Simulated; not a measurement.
Relaxation of a periodic cell of 49 atoms, Si24PC24 (host SiC, host structure P6_3mc, interstitial P), to a largest force component of 0.03 eV/Å in at most 60 steps.

Level of theory: DFT PBE, scalar-relativistic, plane waves, PAW. Settings: PAW set soft_1, cutoff 420 eV, k mesh 2x2x1, gaussian smearing 0.05 eV, spin collinear.

```xyz
49
Lattice="-3.0950 -5.3607 0.0000 4.6425 -2.6803 0.0000 0.0000 0.0000 15.1700" Properties=species:S:1:pos:R:3
Si 0.000 -5.361 1.896
Si 0.000 -5.361 9.481
Si 0.000 -3.574 4.425
Si 1.548 -4.467 12.010
Si 0.000 -3.574 14.537
Si 1.548 -4.467 6.952
C 0.000 -5.361 0.000
C 0.000 -5.361 7.585
C 0.000 -3.574 2.529
C 1.548 -4.467 10.114
C 0.000 -3.574 12.641
C 1.548 -4.467 5.056
Si -1.548 -2.680 1.896
Si -1.548 -2.680 9.481
Si 3.095 -3.574 4.425
Si 0.000 -1.787 12.010
Si 3.095 -3.574 14.537
Si 0.000 -1.787 6.952
C -1.548 -2.680 0.000
C -1.548 -2.680 7.585
C 3.095 -3.574 2.529
C 0.000 -1.787 10.114
C 3.095 -3.574 12.641
C 0.000 -1.787 5.056
Si 1.548 -2.680 1.896
Si 1.548 -2.680 9.481
Si 1.548 -0.893 4.425
Si 3.095 -1.787 12.010
Si 1.548 -0.893 14.537
Si 3.095 -1.787 6.952
C 1.548 -2.680 0.000
C 1.548 -2.680 7.585
C 1.548 -0.893 2.529
C 3.095 -1.787 10.114
C 1.548 -0.893 12.641
C 3.095 -1.787 5.056
Si 0.000 0.000 1.896
Si 0.000 0.000 9.481
Si 1.548 -6.254 4.425
Si -1.548 -4.467 12.010
Si 1.548 -6.254 14.537
Si -1.548 -4.467 6.952
C 0.000 0.000 0.000
C 0.000 0.000 7.585
C 1.548 -6.254 2.529
C -1.548 -4.467 10.114
C 1.548 -6.254 12.641
C -1.548 -4.467 5.056
P 1.480 -2.712 11.391
```

Task: Where does it end, and by what steps?

Result: The run converged. Limits of this set-up: coarse k mesh, a small cell, in which the defect meets its images, a typed lattice constant that wasn't relaxed here. After 21 steps the energy has fallen by 8.077 eV; Si16 moved furthest, 1.24 Å. The start is strongly strained (largest force component 10 eV/Å), so its close contacts needn't be bonds. Parted: C11–Si16 (1.90 → 3.01 Å), Si16–C22 (1.90 → 3.02 Å). Joined: Si16–Si28 (3.10 → 2.44 Å), Si16–Si40 (3.09 → 2.36 Å).

| step | energy less start (eV) | largest force component (eV/Å) | accepted |
| --- | --- | --- | --- |
| 0 | 0.0000 | 10.119 | yes |
| 1 | -3.6614 | 3.275 | yes |
| 2 | -4.3112 | 0.668 | yes |
| 3 | -4.4132 | 0.718 | yes |
| 4 | -4.6261 | 1.708 | yes |
| 5 | -4.8389 | 1.606 | yes |
| 6 | -5.4453 | 1.479 | yes |
| 7 | -6.1175 | 2.031 | yes |
| 8 | -7.0961 | 2.359 | yes |
| 9 | -7.6994 | 1.451 | yes |
| 10 | -7.6779 | 2.519 | no |
| 11 | -7.9991 | 0.639 | yes |
| 12 | -8.0600 | 0.198 | yes |
| 13 | -8.0451 | 0.391 | no |
| 14 | -8.0730 | 0.120 | yes |
| 15 | -8.0745 | 0.101 | yes |
| 16 | -8.0762 | 0.054 | yes |
| 17 | -8.0760 | 0.058 | no |
| 18 | -8.0762 | 0.054 | yes |
| 19 | -8.0760 | 0.057 | no |
| 20 | -8.0765 | 0.037 | yes |
| 21 | -8.0765 | 0.006 | yes |

```xyz
49
Lattice="-3.0950 -5.3607 0.0000 4.6425 -2.6803 0.0000 0.0000 0.0000 15.1700" Properties=species:S:1:pos:R:3
Si 0.062 -5.329 1.942
Si 0.043 -5.470 9.433
Si 0.025 -3.608 4.430
Si 1.588 -4.608 11.996
Si 0.043 -3.487 14.528
Si 1.576 -4.568 6.871
C 0.092 -5.254 0.075
C 0.037 -5.449 7.536
C 0.024 -3.559 2.560
C 1.607 -4.597 10.073
C 0.065 -3.642 12.583
C 1.574 -4.519 5.006
Si -1.515 -2.684 1.901
Si -1.572 -2.864 9.349
Si 3.127 -3.617 4.414
Si -0.048 -0.633 12.450
Si 3.044 -3.517 14.650
Si 0.033 -1.882 6.927
C -1.525 -2.648 -0.008
C -1.545 -2.796 7.484
C 3.117 -3.580 2.529
C 0.005 -2.049 9.784
C 2.849 -3.470 12.801
C 0.032 -1.828 5.041
Si 1.560 -2.662 1.942
Si 1.639 -2.845 9.313
Si 1.584 -0.931 4.422
Si 2.750 -1.795 11.932
Si 1.632 -0.774 14.712
Si 3.154 -1.876 6.904
C 1.541 -2.585 0.070
C 1.618 -2.796 7.457
C 1.587 -0.877 2.539
C 3.111 -1.887 10.047
C 1.728 -0.592 12.925
C 3.140 -1.832 5.022
Si 0.020 0.011 1.928
Si 0.028 -0.137 9.491
Si 1.589 -6.299 4.411
Si -1.484 -4.376 11.982
Si 1.564 -6.217 14.551
Si -1.523 -4.575 6.913
C -0.003 0.049 0.041
C 0.038 -0.103 7.568
C 1.590 -6.258 2.541
C -1.510 -4.602 10.090
C 1.535 -6.353 12.648
C -1.515 -4.521 5.039
P 0.511 -2.321 11.457
```

Whether the end is a true minimum wasn't checked by a vibrational analysis.

The run took 3.8 min on 4 threads of Arm Neoverse V1, with other jobs on the host, peak memory 1.8 GiB.
